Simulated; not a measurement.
# Te7Pd20: one candidate structure, part 3 of 3

Aim: relax Te7Pd20 from this start, structure listed in a database for this formula (R-3, No. 148), and see where it ends.

DFT PBE, scalar-relativistic, plane waves, PAW.

### Step 4. Changed: occupations.method cold, occupations.width 0.05, chi_scale 0.1

Input file input.yaml:

```yaml
crystal:
  lattice:
    - [6.0084331316, 3.468970486, 3.7893388965]
    - [-6.0084331316, 3.468970486, 3.7893388965]
    - [0.0, -6.9379409719, 3.7893388966]
  atoms:
    - { symbol: Te, position: [0.0, 0.0, 0.0] }
    - { symbol: Te, position: [0.8809539354, 0.4542945988, 0.7222808103] }
    - { symbol: Te, position: [0.7222808103, 0.8809539354, 0.4542945988] }
    - { symbol: Te, position: [0.4542945988, 0.7222808103, 0.8809539354] }
    - { symbol: Te, position: [0.1190460646, 0.5457054012, 0.2777191897] }
    - { symbol: Te, position: [0.2777191897, 0.1190460646, 0.5457054012] }
    - { symbol: Te, position: [0.5457054012, 0.2777191897, 0.1190460646] }
    - { symbol: Pd, position: [0.3799272405, 0.3799272405, 0.3799272405] }
    - { symbol: Pd, position: [0.6200727595, 0.6200727595, 0.6200727595] }
    - { symbol: Pd, position: [0.3304492252, 0.010143513, 0.220749452] }
    - { symbol: Pd, position: [0.220749452, 0.3304492252, 0.010143513] }
    - { symbol: Pd, position: [0.010143513, 0.220749452, 0.3304492252] }
    - { symbol: Pd, position: [0.6695507748, 0.989856487, 0.779250548] }
    - { symbol: Pd, position: [0.779250548, 0.6695507748, 0.989856487] }
    - { symbol: Pd, position: [0.989856487, 0.779250548, 0.6695507748] }
    - { symbol: Pd, position: [0.1438268308, 0.6834430598, 0.9886293312] }
    - { symbol: Pd, position: [0.9886293312, 0.1438268308, 0.6834430598] }
    - { symbol: Pd, position: [0.6834430598, 0.9886293312, 0.1438268308] }
    - { symbol: Pd, position: [0.8561731692, 0.3165569402, 0.0113706688] }
    - { symbol: Pd, position: [0.0113706688, 0.8561731692, 0.3165569402] }
    - { symbol: Pd, position: [0.3165569402, 0.0113706688, 0.8561731692] }
    - { symbol: Pd, position: [0.6809595189, 0.2217534343, 0.4591657483] }
    - { symbol: Pd, position: [0.4591657483, 0.6809595189, 0.2217534343] }
    - { symbol: Pd, position: [0.2217534343, 0.4591657483, 0.6809595189] }
    - { symbol: Pd, position: [0.3190404811, 0.7782465657, 0.5408342517] }
    - { symbol: Pd, position: [0.5408342517, 0.3190404811, 0.7782465657] }
    - { symbol: Pd, position: [0.7782465657, 0.5408342517, 0.3190404811] }
basis:
  ecutwfc: 420
kpoints:
  mp_grid: { grid: [6, 6, 6] }
hamiltonian:
  xc: pbe
scf:
  occupations: { method: cold, width: 0.05 }
  initial_density: { chi_scale: 0.1 }
output:
  forces: true
  eigenvalues: true
  stress: true
```

Command:

```
dft run input.yaml --threads 8 --pin off --max-ram 20480MiB --backend cpu --events-out ev --progress --plain --runs-dir out
```

Output (excerpt; [...] marks lines left out):

```text
Warning: RAYON_NUM_THREADS=8 ignored (pool sized by the plan → 8); use --threads N
[...]
Pseudopotentials: kind: paw
Pseudopotential: Te, paw, valence charge 16, recommended cutoff 420 eV (normal), Te.paw
Pseudopotential: Pd, paw, valence charge 18, recommended cutoff 420 eV (normal), Pd.paw
Functional definition: PBE
[...]
Crystal: 27 atoms, lattice volume = 473.889 Å³
[...]
  atom   5  Te     0.00310303     0.00045606     0.00197255
  atom   6  Te    -0.00194647     0.00245928     0.00197255
  atom   7  Te    -0.00115656    -0.00291533     0.00197255
  atom   8  Pd    -0.00000000     0.00000000     0.00227315
[...]
--- Stress (GPa, compression-positive) ---
       -0.049891       0.000000       0.000000
       -0.000000      -0.049891       0.000000
        0.000000       0.000000       0.017189
  P = ⅓ Tr σ = -0.0275 GPa (-0.275 kbar)
--- Band table (eV; the first three rows and the last of 40) ---
[...]
```

Wall time 82 s (8 threads of Arm Neoverse V1, shared host); peak memory 6.6 GiB.

| run | ending | energy change | pressure (GPa) | gap (eV) | force (eV/Å) | cycles | time |
| --- | --- | --- | --- | --- | --- | --- | --- |
| step 3 | converged | 0 | 0.0 | 0.00 | 0.00 | - | 8.9 min |
| variant | converged | 0.0 meV/atom (σ→0) | 0.0 | 0.00 | 0.00 | 10 | 82 s |

Changing the smearing and start leaves the energy as it was (0.0 meV/atom).

### Step 5. Results

What follows sums up all 3 parts. Changes of volume or cell count from the first structure of part 1.

Formation energies count from the elements, computed with the same settings in runs not shown here.

| quantity | value |
| --- | --- |
| cell (conventional) | a = 12.017 Å, b = 12.017 Å, c = 11.368 Å, α = 90.00°, β = 90.00°, γ = 120.00° |
| space group | R-3 (No. 148) |
| volume | 17.55 Å³/atom |
| gap on the mesh | none (metal) |
| formation energy from the elements | -0.278 eV/atom |

What this shows: The space group stayed R-3, and from the first guess the volume went from 17.22 to 17.55 Å³/atom. With -0.28 eV/atom it lies under the elements, which doesn't yet make it stable against other compounds of them. The runs treat Te without spin-orbit coupling.
